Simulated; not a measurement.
**SnSb: response to strain**

Aim: deform SnSb (equal xy, yz and zx engineering shear strains of -1 %) and compute stress, forces and field gradients with LAPW, PAW and all-electron datasets made for the crystal.

Method: DFT LDA, scalar-relativistic.

### 1 The starting structure

Symmetry: R-3m, No. 166, trigonal system. Conventional cell: a = 4.307 Å, b = 4.307 Å, c = 10.721 Å, α = 90.00°, β = 90.00°, γ = 120.00°. Sn (site symmetry -3m) is surrounded by 6 Sb at 3.06 Å. Sb (site symmetry -3m) has 6 Sn at 3.06 Å as nearest neighbours.

Coordinates:

```
CELL_PARAMETERS angstrom
2.15341 1.24327 3.57375
-2.15341 1.24327 3.57375
0.00000 -2.48655 3.57375
ATOMIC_POSITIONS crystal
Sn 0.00000 0.00000 0.00000
Sb 0.50000 0.50000 0.50000
```

Atoms are numbered in the order of the input: Sn1, Sb2.

### 2 After the deformation

Space group R-3m before, P-1 after.

### 3 All-electron LAPW

The input, input.yaml:

```yaml
crystal:
  lattice:
    - [2.1293288205, 1.214638304, 3.5567641423]
    - [-2.1774990375, 1.2361724433, 3.5782982816]
    - [-0.0054359968, -2.504416961, 3.5861803236]
  atoms:
    - { symbol: Sn, position: [0.0, 0.0, 0.0] }
    - { symbol: Sb, position: [0.5, 0.5, 0.5] }
kpoints:
  mp_grid: { grid: [12, 12, 12] }
  band_path:
    path:
      - [0.0, 0.0, 0.0]
      - [0.0, 0.0, -0.5]
      - [0.5, 0.5, 0.5]
      - [0.0, 0.0, 0.0]
      - [0.0, -0.5, 0.0]
      - [0.5, 0.0, 0.0]
      - [0.0, 0.0, 0.0]
      - [0.5, 0.0, 0.5]
      - [0.0, -0.5, -0.5]
    npoints: 5
scf:
  occupations: { method: fermi_dirac, width: 0.05 }
hamiltonian:
  xc: lda
  pseudopotentials: { kind: all_electron, lapw: { basis_error: 0.0005 } }
output:
  forces: true
  stress: true
  eigenvalues: true
```

Started as:

```sh
$ dft run input.yaml --threads 1 --pin off --max-ram 3072MiB --backend cpu --events-out ev --progress --plain --runs-dir out
```

Log, shortened:

```text
LAPW: plane waves up to 7.643 Å⁻¹, error target 5.0e-4 eV per atom; small_component_spin mean_spin; Sn in spheres of 1.529 Å, 22 of its electrons in bands, Dirac shells []; Sb in spheres of 1.518 Å, 23 of its electrons in bands, Dirac shells []
[...]
Pseudopotentials: kind: all_electron
Pseudopotential: Sn, LAPW, valence charge 22, Koelling and Harmon's equation, gaussian nucleus
Pseudopotential: Sb, LAPW, valence charge 23, Koelling and Harmon's equation, gaussian nucleus
Functional definition: SPW92
[...]
Crystal: 2 atoms, lattice volume = 57.403 Å³
Basis set: ecut = 222.57257915987228 eV, 427 PW (Γ), exchange–correlation at level 2
Bands: 27, of which v1, the nominal top of the filled ones, is band 23 counted from 1 (22 counted from 0)
Symmetry: 2 space group operations
Space group: P-1 (ITA 2), of the structure as read, at distance tolerance 3.9e-5 Å
k-points: 868 of 1728
[...]
SCF iter   1: F=—  HF=-344164.680705 eV  |F-HF|=—  |Δ(HF+E_count)|=         —  Δρ=1.06e-2  dr2=7.71e-2  ethr=1.70e-4  ⟨swp⟩=3.0  Hψ=155777  notcnv=0
[...]
SCF iter   9: F=-344164.648204 eV  HF=-344164.648204 eV  |F-HF|=7.80e-9  |Δ(HF+E_count)|=   7.42e-8  Δρ=6.78e-6  dr2=4.33e-8  ethr=8.43e-10  ⟨swp⟩=2.0  Hψ=70213  notcnv=0
[...]
NSCF: frozen V_eff on 41 k-points
SCF converged after 9 iterations
Free energy (F): -344164.648204 eV
[...]
E sigma→0 (E₀):  -344164.643739 eV
Entropy (-TS):   -0.008928 eV (-4.464 meV/atom)
Fermi energy:    12.583504 eV
[...]
--- Forces (eV/Å), atoms counted from 1 ---
  atom   1  Sn     0.00000000     0.00000000     0.00000000
  atom   2  Sb     0.00000000     0.00000000     0.00000000
[...]
--- Stress (GPa, compression-positive) ---
       -2.389703       0.053063       0.194744
        0.053063      -2.040473       0.359810
        0.194744       0.359810      -2.628221
  P = ⅓ Tr σ = -2.3528 GPa (-23.528 kbar)
--- Band table (eV; the first three rows and the last of 868) ---
[...]
```

Wall time 4.7 min (1 thread of Arm Neoverse V1, shared host); peak memory 2.8 GiB.

In short: pressure -2.35 GPa; no gap.

### 4 Frozen-core PAW

The input, input.yaml:

```yaml
crystal:
  lattice:
    - [2.1293288205, 1.214638304, 3.5567641423]
    - [-2.1774990375, 1.2361724433, 3.5782982816]
    - [-0.0054359968, -2.504416961, 3.5861803236]
  atoms:
    - { symbol: Sn, position: [0.0, 0.0, 0.0] }
    - { symbol: Sb, position: [0.5, 0.5, 0.5] }
kpoints:
  mp_grid: { grid: [12, 12, 12] }
scf:
  occupations: { method: fermi_dirac, width: 0.05 }
hamiltonian:
  xc: lda
  pseudopotentials: { kind: paw }
output:
  forces: true
  stress: true
  eigenvalues: true
  efg: { contact_densities: true }
```

Started as:

```sh
$ dft run input.yaml --threads 1 --pin off --max-ram 3072MiB --backend cpu --events-out ev --progress --plain --runs-dir out
```

Log, shortened:

```text
Sn, Sb: output.efg is read without spin–orbit coupling, which moves field gradients at and beside such atoms by some per cent and up to a factor of two; PAW files take it under magnetization.noncollinear and magnetization.spin_orbit
[...]
Pseudopotentials: kind: paw
Pseudopotential: Sn, paw, valence charge 14, recommended cutoff 420 eV (normal)
Pseudopotential: Sb, paw, valence charge 15, recommended cutoff 420 eV (normal)
[... 1 set-up line as earlier in the session ...]
[...]
Crystal: 2 atoms, lattice volume = 57.403 Å³
Basis set: ecut = 420 eV, 1121 PW (Γ)
Bands: 19, of which v1, the nominal top of the filled ones, is band 15 counted from 1 (14 counted from 0)
[... 2 set-up lines as earlier in the session ...]
k-points: 868 of 1728
[...]
  atom   1  Sn     0.00000000     0.00000000     0.00000000
  atom   2  Sb     0.00000000     0.00000000     0.00000000
[...]
--- Stress (GPa, compression-positive) ---
       -2.412027       0.053108       0.194637
        0.053108      -2.062847       0.359690
        0.194637       0.359690      -2.650614
  P = ⅓ Tr σ = -2.3752 GPa (-23.752 kbar)
--- PAW observables at the nuclei: V_zz in 10²¹ V/m², potentials from the cell's mean, atoms counted from 1 ---
  atom   1  Sn V_zz =    -0.589624   η = 0.6296   by run symmetry: allowed
            electrostatic potential = -8173.375120 V   contact ρ = 1231489.748341 e/Å³
  atom   2  Sb V_zz =    -0.721787   η = 0.8130   by run symmetry: allowed
            electrostatic potential = -8410.178167 V   contact ρ = 1344764.205450 e/Å³
--- Band table (eV; the first three rows and the last of 868) ---
  k-point 0: bands = ["-18.8940", "-18.8889", "-18.8791", "-18.8772", "-18.8746", "-11.5444", "-11.5433", "-11.5318", "-11.5315", "-11.5307", "-1.9972", "7.1953", "8.8541", "8.9778", "9.1600", "14.1919", "14.2866", "14.4548", "15.1509"]
[...]
```

Wall time 47 s (1 thread of Arm Neoverse V1, shared host); peak memory 0.96 GiB.

This run gives: pressure -2.38 GPa; no gap; Vzz Sn1 -0.59 (η = 0.63), Sb2 -0.72 (η = 0.81) (10²¹ V/m²).

### 5 All-electron PAW on datasets made for the crystal

input.yaml: that of step 4 with these lines changed.

```diff
@@ -14,3 +14,3 @@
   xc: lda
-  pseudopotentials: { kind: paw }
+  pseudopotentials: { kind: all_electron, datasets: crystal }
 output:
```

Started as:

```sh
$ dft run input.yaml --threads 1 --pin off --max-ram 3072MiB --backend cpu --events-out ev --progress --plain --runs-dir out
```

Log, shortened:

```text
[...]
Sn, Sb: output.efg is read without spin–orbit coupling, which moves field gradients at and beside such atoms by some per cent and up to a factor of two; PAW files take it under magnetization.noncollinear and magnetization.spin_orbit
[...]
[... 1 set-up line as earlier in the session ...]
Pseudopotential: Sn, paw, valence charge 14, recommended cutoff 240 eV (normal), Koelling and Harmon's equation, gaussian nucleus
Pseudopotential: Sb, paw, valence charge 15, recommended cutoff 240 eV (normal), Koelling and Harmon's equation, gaussian nucleus
[... 1 set-up line as earlier in the session ...]
[...]
Crystal: 2 atoms, lattice volume = 57.403 Å³
Basis set: ecut = 240 eV, 519 PW (Γ)
Bands: 19, of which v1, the nominal top of the filled ones, is band 15 counted from 1 (14 counted from 0)
[... 2 set-up lines as earlier in the session ...]
[...]
  atom   1  Sn     0.00000000     0.00000000     0.00000000
  atom   2  Sb     0.00000000     0.00000000     0.00000000
[...]
--- Stress (GPa, compression-positive) ---
       -2.390005       0.053070       0.194768
        0.053070      -2.040744       0.359836
        0.194768       0.359836      -2.628565
  P = ⅓ Tr σ = -2.3531 GPa (-23.531 kbar)
--- PAW observables at the nuclei: V_zz in 10²¹ V/m², potentials from the cell's mean, atoms counted from 1 ---
  atom   1  Sn V_zz =    -0.602626   η = 0.6352   by run symmetry: allowed
            electrostatic potential = -8169.355466 V   contact ρ = 1231372.298238 e/Å³
  atom   2  Sb V_zz =    -0.716700   η = 0.8123   by run symmetry: allowed
            electrostatic potential = -8406.081842 V   contact ρ = 1344616.481444 e/Å³
--- Band table (eV; the first three rows and the last of 868) ---
  k-point 0: bands = ["-16.0879", "-16.0832", "-16.0726", "-16.0709", "-16.0685", "-8.7453", "-8.7440", "-8.7321", "-8.7318", "-8.7310", "0.7877", "9.9829", "11.6382", "11.7618", "11.9440", "16.9749", "17.0695"]
[...]
```

Wall time 2 min (1 thread of Arm Neoverse V1, shared host); peak memory 1.9 GiB.

This run gives: pressure -2.35 GPa; no gap; Vzz Sn1 -0.60 (η = 0.64), Sb2 -0.72 (η = 0.81) (10²¹ V/m²).

### 6 Side by side

Stress (GPa, compression positive):

| method | xx | yy | zz | yz | xz | xy |
| --- | --- | --- | --- | --- | --- | --- |
| LAPW | -2.39 | -2.04 | -2.63 | 0.36 | 0.19 | 0.05 |
| PAW | -2.41 | -2.06 | -2.65 | 0.36 | 0.19 | 0.05 |
| crystal datasets | -2.39 | -2.04 | -2.63 | 0.36 | 0.19 | 0.05 |

```
          method  pressure (GPa)  Vzz Sn1 (10²¹ V/m²)  Vzz Sb2 (10²¹ V/m²)  SCF cycles, all passes
            LAPW           -2.35                    –                    –                       9
             PAW           -2.38                -0.59                -0.72                       6
crystal datasets           -2.35                -0.60                -0.72                       9
```

### 7 Results

```
                                 quantity                                              value
                                 pressure  LAPW -2.35, PAW -2.38, crystal datasets -2.35 GPa
largest shear or deviatoric stress (LAPW)                                           0.36 GPa
```

The largest part of the stress beyond the pressure is 0.36 GPa in size, in the yz component; the atoms are carried along and not relaxed. No run of the undeformed cell stands beside it, so the pressure holds what the given cell had before the change. PAW: stress within 0.02 GPa of LAPW. Crystal datasets: stress within 0.01 GPa of LAPW. Spin-orbit coupling is left out, though the cell holds Sb; in elements this heavy it can shift bands and gaps by tenths of an eV.
